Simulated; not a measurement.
# Ionising germanium step by step, Ge to Ge¹⁵⁺

Wanted: the ionisation ladder of germanium and its errors against NIST. Each value is a difference of total energies (Δ-SCF).

The numbers are computed with a radial shooting solver on a logarithmic mesh, Libxc functionals (scalar-relativistic Kohn-Sham, LDA (Slater exchange, VWN5 correlation), spin-polarised, spherical densities, finite nucleus; open shells are filled with parallel spins first), except any that are marked as measured or tabulated.

**The experiment to reproduce.**

NIST Atomic Spectra Database reports: ionisation energy of Ge 7.89944 eV; ionisation energy of Ge⁺ 15.9346 eV; ionisation energy of Ge²⁺ 34.0576 eV; ionisation energy of Ge³⁺ 45.7155 eV; ionisation energy of Ge⁴⁺ 90.5 ± 0.019 eV.

The runs below are set against these values where they give the same quantity.

## 1. The system

| Quantity | Value |
| --- | --- |
| element | germanium (Z = 32) |
| charges | 0 to 15 |
| first configuration | [Ar] 3d10 4s2 4p2 |
| last configuration | [Ne] 3s2 3p5 |

The outer shells:

Ge
```
[Ar] core
3d [↑↓][↑↓][↑↓][↑↓][↑↓]
4s [↑↓]
4p [↑ ][↑ ][  ]
```

Ge¹⁵⁺
```
[Ne] core
3s [↑↓]
3p [↑↓][↑↓][↑ ]
```

In the logs a row gives level, spin channel, occupation and eigenvalue; Etot, Ekin, Encl (electron-nucleus), Eh (Hartree) and Exc are energies, all in hartree; err is the last residual, it the number of iterations.

## 2. Ge, [Ar] 3d10 4s2 4p2

Input:

```text
Z 32
configuration [Ar] 3d10 4s2 4p2
relativity scalar-relativistic
functional lda,vwn5
spin polarised
nucleus finite rms 4.0742 fm
c 137.035999084
```

Log:

```text
1s      1   1.0000        -402.06832574
2s      1   1.0000         -50.31907843
2p      1   3.0000         -44.02144012
3s      1   1.0000          -6.15868342
3p      1   3.0000          -4.23511418
3d      1   5.0000          -1.08257361
4s      1   1.0000          -0.45484451
4p      1   2.0000          -0.16451203
1s      2   1.0000        -402.06600128
2s      2   1.0000         -50.31808487
2p      2   3.0000         -44.01966217
3s      2   1.0000          -6.15607205
3p      2   3.0000          -4.23191861
3d      2   5.0000          -1.07633262
4s      2   1.0000          -0.40811375
4p      2   0.0000          -0.11917561
Etot -2095.922385781805
Ekin 2133.0409053311055
Encl -5054.573996861909
Eh 902.1705793203287
Exc -76.55987357133003
err 1.688393663103569e-09
it 15
```

4p up is the highest filled level (-4.477 eV).

Sizes of the orbitals, from the radial functions (bohr):

| level | occupation | energy (eV) | <r> | outermost maximum (interpolated) | 90 % within | nodes |
| --- | --- | --- | --- | --- | --- | --- |
| 3p up | 3 | -115.24 | 0.6481 | 0.543 | 0.998 | 1 |
| 3p down | 3 | -115.16 | 0.6476 | 0.543 | 0.997 | 1 |
| 3d up | 5 | -29.458 | 0.7394 | 0.502 | 1.26 | 0 |
| 3d down | 5 | -29.289 | 0.7349 | 0.501 | 1.25 | 0 |
| 4s up | 1 | -12.377 | 2.109 | 1.74 | 3.19 | 3 |
| 4s down | 1 | -11.105 | 2.105 | 1.72 | 3.20 | 3 |
| 4p up | 2 | -4.477 | 2.837 | 2.20 | 4.45 | 2 |
| 4p down | 0 | -3.243 | 2.968 | 2.20 | 4.76 | 2 |

The radial density on a logarithmic grid:

| r (bohr) | 4πr²ρ (e/bohr) |
| --- | --- |
| 0.00157 | 0.7486 |
| 0.00238 | 1.596 |
| 0.00363 | 3.360 |
| 0.00550 | 6.694 |
| 0.00841 | 12.68 |
| 0.0127 | 21.61 |
| 0.0195 | 32.23 |
| 0.0295 | 38.95 |
| 0.0447 | 36.82 |
| 0.0684 | 31.77 |
| 0.104 | 38.55 |
| 0.158 | 45.41 |
| 0.240 | 30.30 |
| 0.367 | 23.80 |
| 0.556 | 28.29 |
| 0.843 | 15.29 |
| 1.29 | 4.583 |
| 1.95 | 2.260 |
| 2.98 | 1.030 |
| 4.52 | 0.2264 |
| 6.91 | 0.01689 |

## 3. Ge⁺, [Ar] 3d10 4s2 4p1

Input:

```text
Z 32
configuration [Ar] 3d10 4s2 4p1 5s0 4d0
relativity scalar-relativistic
functional lda,vwn5
spin polarised
nucleus finite rms 4.0742 fm
c 137.035999084
```

Log:

```text
1s      1   1.0000        -402.41069276
2s      1   1.0000         -50.65858480
2p      1   3.0000         -44.36122800
3s      1   1.0000          -6.49754623
3p      1   3.0000          -4.57386277
3d      1   5.0000          -1.41987160
4s      1   1.0000          -0.75300815
4p      1   1.0000          -0.43438043
5s      1   0.0000          -0.16911442
4d      1   0.0000          -0.11589453
1s      2   1.0000        -402.40919290
2s      2   1.0000         -50.65793179
2p      2   3.0000         -44.36007141
3s      2   1.0000          -6.49584302
3p      2   3.0000          -4.57177832
3d      2   5.0000          -1.41584569
4s      2   1.0000          -0.72337903
4p      2   0.0000          -0.40417626
5s      2   0.0000          -0.16007676
4d      2   0.0000          -0.10212242
Etot -2095.6268790178156
Ekin 2132.7629156485837
Encl -5043.654056991875
Eh 891.5745565679913
Exc -76.31029424251506
err 6.598371864825627e-10
it 16
```

Ionisation energy of Ge: 8.041 eV. Highest occupied level: 4p up at -11.820 eV.

## 4. Ge²⁺, [Ar] 3d10 4s2

Input:

```text
Z 32
configuration [Ar] 3d10 4s2
relativity scalar-relativistic
functional lda,vwn5
spin polarised
nucleus finite rms 4.0742 fm
c 137.035999084
```

Log:

```text
1s      1   1.0000        -402.82307760
2s      1   1.0000         -51.06477780
2p      1   3.0000         -44.76802755
3s      1   1.0000          -6.90216356
3p      1   3.0000          -4.97818429
3d      1   5.0000          -1.82119666
4s      1   1.0000          -1.08903717
1s      2   1.0000        -402.82307760
2s      2   1.0000         -51.06477780
2p      2   3.0000         -44.76802755
3s      2   1.0000          -6.90216356
3p      2   3.0000          -4.97818429
3d      2   5.0000          -1.82119666
4s      2   1.0000          -1.08903717
Etot -2095.042017682868
Ekin 2132.1993454363305
Encl -5030.487818433072
Eh 879.2756617265932
Exc -76.02920641271979
err 1.3179631439595684e-09
it 15
```

E(Ge²⁺) − E(Ge⁺) = 15.915 eV. Highest occupied level: 4s at -29.634 eV.

## 5. Ge³⁺, [Ar] 3d10 4s1

Changes since step 4:

```diff
@@ -1,3 +1,3 @@
 Z 32
-configuration [Ar] 3d10 4s2
+configuration [Ar] 3d10 4s1
 relativity scalar-relativistic
```

Log:

```text
1s      1   1.0000        -403.35332187
2s      1   1.0000         -51.58138929
2p      1   3.0000         -45.28585672
3s      1   1.0000          -7.42049468
3p      1   3.0000          -5.49642930
3d      1   5.0000          -2.33635260
4s      1   1.0000          -1.52684489
1s      2   1.0000        -403.34968496
2s      2   1.0000         -51.57968604
2p      2   3.0000         -45.28394914
3s      2   1.0000          -7.41632869
3p      2   3.0000          -5.49127058
3d      2   5.0000          -2.32653153
4s      2   0.0000          -1.46885039
Etot -2093.7621387181293
Ekin 2130.928229628026
Encl -5013.12887290704
Eh 864.1246765702091
Exc -75.68617200932421
err 5.163794088152237e-09
it 15
```

E(Ge³⁺) − E(Ge²⁺) = 34.827 eV. Highest occupied level: 4s up at -41.548 eV.

## 6. Ge⁴⁺, [Ar] 3d10

Changes since step 5:

```diff
@@ -1,3 +1,3 @@
 Z 32
-configuration [Ar] 3d10 4s1
+configuration [Ar] 3d10
 relativity scalar-relativistic
```

Log:

```text
1s      1   1.0000        -403.92637017
2s      1   1.0000         -52.13885438
2p      1   3.0000         -45.84469170
3s      1   1.0000          -7.97586163
3p      1   3.0000          -6.05042310
3d      1   5.0000          -2.88111051
1s      2   1.0000        -403.92637017
2s      2   1.0000         -52.13885438
2p      2   3.0000         -45.84469170
3s      2   1.0000          -7.97586163
3p      2   3.0000          -6.05042310
3d      2   5.0000          -2.88111051
Etot -2092.033301270056
Ekin 2129.192654754537
Encl -4994.140454692815
Eh 848.2312849839202
Exc -75.3167863156985
err 1.3900311677195495e-09
it 15
```

E(Ge⁴⁺) − E(Ge³⁺) = 47.044 eV. Highest occupied level: 3d at -78.399 eV.

## 7. Ge⁵⁺, [Ar] 3d9

Changes since step 6:

```diff
@@ -1,3 +1,3 @@
 Z 32
-configuration [Ar] 3d10
+configuration [Ar] 3d9 4s0 4p0
 relativity scalar-relativistic
```

Log:

```text
1s      1   1.0000        -404.99897492
2s      1   1.0000         -53.25496350
2p      1   3.0000         -46.95497346
3s      1   1.0000          -9.00001041
3p      1   3.0000          -7.06440310
3d      1   5.0000          -3.87048462
4s      1   0.0000          -2.51545962
4p      1   0.0000          -2.04172571
1s      2   1.0000        -404.99844039
2s      2   1.0000         -53.22239178
2p      2   3.0000         -46.92991783
3s      2   1.0000          -8.94924402
3p      2   3.0000          -7.01457948
3d      2   4.0000          -3.82088988
4s      2   0.0000          -2.50144803
4p      2   0.0000          -2.03030883
Etot -2088.689416508892
Ekin 2125.9212834115096
Encl -4960.1791631880515
Eh 819.8819931160867
Exc -74.31352984843704
err 1.5031091603610873e-09
it 15
```

Removing an electron from Ge⁴⁺ costs 90.992 eV. Highest occupied level: 3d down at -103.97 eV.

## 8. Ge⁶⁺, [Ar] 3d8

Changes since step 7:

```diff
@@ -1,3 +1,3 @@
 Z 32
-configuration [Ar] 3d9 4s0 4p0
+configuration [Ar] 3d8
 relativity scalar-relativistic
```

Log:

```text
1s      1   1.0000        -406.17773932
2s      1   1.0000         -54.48204814
2p      1   3.0000         -48.17611283
3s      1   1.0000         -10.10051743
3p      1   3.0000          -8.15460680
3d      1   5.0000          -4.94430447
1s      2   1.0000        -406.17659623
2s      2   1.0000         -54.41222618
2p      2   3.0000         -48.12240870
3s      2   1.0000          -9.99314803
3p      2   3.0000          -8.04895199
3d      2   3.0000          -4.83706871
Etot -2084.3670191250035
Ekin 2121.6799040025217
Encl -4922.901408605934
Eh 790.0883766685714
Exc -73.23389119016227
err 5.944954060037197e-10
it 15
```

Removing an electron from Ge⁵⁺ costs 117.62 eV. 3d down is the highest filled level (-131.62 eV).

## 9. Ge⁷⁺, [Ar] 3d7

Changes since step 8:

```diff
@@ -1,3 +1,3 @@
 Z 32
-configuration [Ar] 3d8
+configuration [Ar] 3d7
 relativity scalar-relativistic
```

Log:

```text
1s      1   1.0000        -407.45732201
2s      1   1.0000         -55.81372691
2p      1   3.0000         -49.50194112
3s      1   1.0000         -11.26959112
3p      1   3.0000          -9.31390596
3d      1   5.0000          -6.09662565
1s      2   1.0000        -407.45548744
2s      2   1.0000         -55.70124340
2p      2   3.0000         -49.41544910
3s      2   1.0000         -11.09881926
3p      2   3.0000          -9.14537553
3d      2   2.0000          -5.92258615
Etot -2078.993379915524
Ekin 2116.395171430614
Encl -4882.474405573767
Eh 759.1821589916831
Exc -72.09630476405408
err 5.401394048520315e-09
it 14
```

E(Ge⁷⁺) − E(Ge⁶⁺) = 146.22 eV. 3d down is the highest filled level (-161.16 eV).

## 10. Ge⁸⁺, [Ar] 3d6

Changes since step 9:

```diff
@@ -1,3 +1,3 @@
 Z 32
-configuration [Ar] 3d7
+configuration [Ar] 3d6 4s0 4p0
 relativity scalar-relativistic
```

Log:

```text
1s      1   1.0000        -408.83380542
2s      1   1.0000         -57.24510163
2p      1   3.0000         -50.92776578
3s      1   1.0000         -12.50143536
3p      1   3.0000         -10.53706975
3d      1   5.0000          -7.32304963
4s      1   0.0000          -4.55242217
4p      1   0.0000          -3.95565437
1s      2   1.0000        -408.83118654
2s      2   1.0000         -57.08365418
2p      2   3.0000         -50.80369111
3s      2   1.0000         -12.25914152
3p      2   3.0000         -10.29721941
3d      2   1.0000          -7.07145517
4s      2   0.0000          -4.47724090
4p      2   0.0000          -3.88862686
Etot -2072.5022190475747
Ekin 2110.0004581797234
Encl -4839.020203358535
Eh 727.4362758256674
Exc -70.91874969443101
err 4.984729029524884e-09
it 14
```

Ionisation energy of Ge⁷⁺: 176.63 eV. The top filled level is 3d down, -192.42 eV.

## 11. Ge⁹⁺, [Ar] 3d5

Changes since step 10:

```diff
@@ -1,3 +1,3 @@
 Z 32
-configuration [Ar] 3d6 4s0 4p0
+configuration [Ar] 3d5
 relativity scalar-relativistic
```

Log:

```text
1s      1   1.0000        -410.30413130
2s      1   1.0000         -58.77217820
2p      1   3.0000         -52.44979390
3s      1   1.0000         -13.79154801
3p      1   3.0000         -11.82007162
3d      1   5.0000          -8.62014324
1s      2   1.0000        -410.30062357
2s      2   1.0000         -58.55430226
2p      2   3.0000         -52.28249900
3s      2   1.0000         -13.46771413
3p      2   3.0000         -11.49846153
3d      2   0.0000          -8.27793260
Etot -2064.8330559881297
Ekin 2102.4352457422283
Encl -4792.633778143245
Eh 695.0855190060182
Exc -69.72004259313151
err 3.77701480455521e-09
it 14
```

E(Ge⁹⁺) − E(Ge⁸⁺) = 208.69 eV. The top filled level is 3d up, -234.57 eV.

## 12. Ge¹⁰⁺, [Ar] 3d4

Changes since step 11:

```diff
@@ -1,3 +1,3 @@
 Z 32
-configuration [Ar] 3d5
+configuration [Ar] 3d4
 relativity scalar-relativistic
```

Log:

```text
1s      1   1.0000        -411.88961304
2s      1   1.0000         -60.37498065
2p      1   3.0000         -54.05777340
3s      1   1.0000         -15.09266532
3p      1   3.0000         -13.11632986
3d      1   4.0000          -9.93814456
1s      2   1.0000        -411.88658382
2s      2   1.0000         -60.18719640
2p      2   3.0000         -53.91364064
3s      2   1.0000         -14.81897494
3p      2   3.0000         -12.84358850
3d      2   0.0000          -9.64356919
Etot -2055.5600116084693
Ekin 2093.24675689407
Encl -4742.627531230054
Eh 661.9434563688126
Exc -68.12269364129807
err 2.4447659616641404e-09
it 14
```

E(Ge¹⁰⁺) − E(Ge⁹⁺) = 252.33 eV. The top filled level is 3d up, -270.43 eV.

## 13. Ge¹¹⁺, [Ar] 3d3

Changes since step 12:

```diff
@@ -1,3 +1,3 @@
 Z 32
-configuration [Ar] 3d4
+configuration [Ar] 3d3
 relativity scalar-relativistic
```

Log:

```text
1s      1   1.0000        -413.56635096
2s      1   1.0000         -62.06319550
2p      1   3.0000         -55.75345531
3s      1   1.0000         -16.44019032
3p      1   3.0000         -14.46108126
3d      1   3.0000         -11.31446318
1s      2   1.0000        -413.56389924
2s      2   1.0000         -61.91123872
2p      2   3.0000         -55.63689515
3s      2   1.0000         -16.22285561
3p      2   3.0000         -14.24371707
3d      2   0.0000         -11.07631985
Etot -2044.9397341381066
Ekin 2082.7144462349183
Encl -4689.765056503799
Eh 628.5938077816165
Exc -66.48293165084219
err 1.526255942405885e-09
it 14
```

Ionisation energy of Ge¹⁰⁺: 288.99 eV. Highest occupied level: 3d up at -307.88 eV.

## 14. Ge¹²⁺, [Ar] 3d2

Changes since step 13:

```diff
@@ -1,3 +1,3 @@
 Z 32
-configuration [Ar] 3d3
+configuration [Ar] 3d2
 relativity scalar-relativistic
```

Log:

```text
1s      1   1.0000        -415.33295496
2s      1   1.0000         -63.83376542
2p      1   3.0000         -57.53420045
3s      1   1.0000         -17.83104507
3p      1   3.0000         -15.85144957
3d      1   2.0000         -12.74612679
1s      2   1.0000        -415.33119137
2s      2   1.0000         -63.72422562
2p      2   3.0000         -57.45025529
3s      2   1.0000         -17.67713901
3p      2   3.0000         -15.69693321
3d      2   0.0000         -12.57448746
Etot -2032.9153850026235
Ekin 2070.7811868418707
Encl -4634.089072672326
Eh 595.2068640209425
Exc -64.81436319311032
err 1.0408045753009376e-09
it 14
```

E(Ge¹²⁺) − E(Ge¹¹⁺) = 327.20 eV. The top filled level is 3d up, -346.84 eV.

## 15. Ge¹³⁺, [Ar] 3d1

Changes since step 14:

```diff
@@ -1,3 +1,3 @@
 Z 32
-configuration [Ar] 3d2
+configuration [Ar] 3d1
 relativity scalar-relativistic
```

Log:

```text
1s      1   1.0000        -417.18816414
2s      1   1.0000         -65.68350070
2p      1   3.0000         -59.39731923
3s      1   1.0000         -19.26205572
3p      1   3.0000         -17.28438819
3d      1   1.0000         -14.22978990
1s      2   1.0000        -417.18721252
2s      2   1.0000         -65.62409004
2p      2   3.0000         -59.35185104
3s      2   1.0000         -19.17993046
3p      2   3.0000         -17.20159995
3d      2   0.0000         -14.13658371
Etot -2019.4332543675537
Ekin 2057.393109916263
Encl -4575.638286181718
Eh 561.9439894525052
Exc -63.13206755460357
err 4.737223105915908e-09
it 13
```

Ionisation energy of Ge¹²⁺: 366.87 eV. Highest occupied level: 3d up at -387.21 eV.

## 16. Ge¹⁴⁺, [Ar]

Changes since step 15:

```diff
@@ -1,3 +1,3 @@
 Z 32
-configuration [Ar] 3d1
+configuration [Ar]
 relativity scalar-relativistic
```

Log:

```text
1s      1   1.0000        -419.13074968
2s      1   1.0000         -67.60879486
2p      1   3.0000         -61.33984309
3s      1   1.0000         -20.72956675
3p      1   3.0000         -18.75627229
1s      2   1.0000        -419.13074968
2s      2   1.0000         -67.60879486
2p      2   3.0000         -61.33984309
3s      2   1.0000         -20.72956675
3p      2   3.0000         -18.75627229
Etot -2004.4433576673568
Ekin 2042.5002539078764
Encl -4514.45030666769
Eh 528.9602301893196
Exc -61.45353509686299
err 5.61357014650991e-09
it 13
```

Removing an electron from Ge¹³⁺ costs 407.90 eV. Highest occupied level: 3p at -510.38 eV.

## 17. Ge¹⁵⁺, [Ne] 3s2 3p5

Changes since step 16:

```diff
@@ -1,3 +1,3 @@
 Z 32
-configuration [Ar]
+configuration [Ne] 3s2 3p5
 relativity scalar-relativistic
```

Log:

```text
1s      1   1.0000        -421.28750382
2s      1   1.0000         -69.53648281
2p      1   3.0000         -63.30708456
3s      1   1.0000         -22.27479288
3p      1   3.0000         -20.30996216
1s      2   1.0000        -421.24803319
2s      2   1.0000         -69.50053899
2p      2   3.0000         -63.26283778
3s      2   1.0000         -22.16823948
3p      2   2.0000         -20.20313436
Etot -1984.9688059781517
Ekin 2022.992838742793
Encl -4445.605665991293
Eh 497.39207799627616
Exc -59.74805672592815
err 7.199648348001157e-10
it 13
```

Ionisation energy of Ge¹⁴⁺: 529.93 eV. Highest occupied level: 3p down at -549.76 eV.

## 18. What came out

| species | configuration | Δ-SCF (eV) | −ε(HOMO) (eV) | NIST (eV) | error (%) |
| --- | --- | --- | --- | --- | --- |
| Ge | [Ar] 3d10 4s2 4p2 | 8.041 | 4.477 | 7.899 (exp.) | +1.8 |
| Ge⁺ | [Ar] 3d10 4s2 4p1 | 15.915 | 11.820 | 15.935 (exp.) | -0.1 |
| Ge²⁺ | [Ar] 3d10 4s2 | 34.827 | 29.634 | 34.058 (exp.) | +2.3 |
| Ge³⁺ | [Ar] 3d10 4s1 | 47.044 | 41.548 | 45.716 (exp.) | +2.9 |
| Ge⁴⁺ | [Ar] 3d10 | 90.992 | 78.399 | 90.50 (exp.) | +0.5 |
| Ge⁵⁺ | [Ar] 3d9 | 117.62 | 103.97 | 115.9 (semi-emp.) | +1.5 |
| Ge⁶⁺ | [Ar] 3d8 | 146.22 | 131.62 | 145 (theory) | +0.9 |
| Ge⁷⁺ | [Ar] 3d7 | 176.63 | 161.16 | 176 (theory) | +0.1 |
| Ge⁸⁺ | [Ar] 3d6 | 208.69 | 192.42 | 213 (theory) | -1.8 |
| Ge⁹⁺ | [Ar] 3d5 | 252.33 | 234.57 | 252 (theory) | +0.1 |
| Ge¹⁰⁺ | [Ar] 3d4 | 288.99 | 270.43 | 286 (theory) | +1.0 |
| Ge¹¹⁺ | [Ar] 3d3 | 327.20 | 307.88 | 326 (theory) | +0.4 |
| Ge¹²⁺ | [Ar] 3d2 | 366.87 | 346.84 | 367 (theory) | -0.0 |
| Ge¹³⁺ | [Ar] 3d1 | 407.90 | 387.21 | 407 (theory) | +0.2 |
| Ge¹⁴⁺ | [Ar] | 529.93 | 510.38 | 528 (semi-emp.) | +0.4 |

**Reading.** Reference values: NIST Atomic Spectra Database (exp. measured, semi-emp. semi-empirical, theory a theoretical value adopted there). Per unit of the charge left behind, the cost jumps most at Ge⁴⁺ ([Ar] 3d10): from 47.044 to 90.992 eV. There the highest level belongs to another shell. The Δ-SCF values miss the measured or semi-empirical entries by +1.3 % in the signed mean; the largest miss is +2.9 % (Ge³⁺). Minus the highest eigenvalue gives 56 to 96 % of the Δ-SCF value along the ladder. Open shells are spherical and high-spin; term and fine-structure splittings are not resolved.

Run times: 16 timed runs behind this needed 0.12 to 0.25 s of wall time each (median 0.16 s), on one thread (processor not recorded).
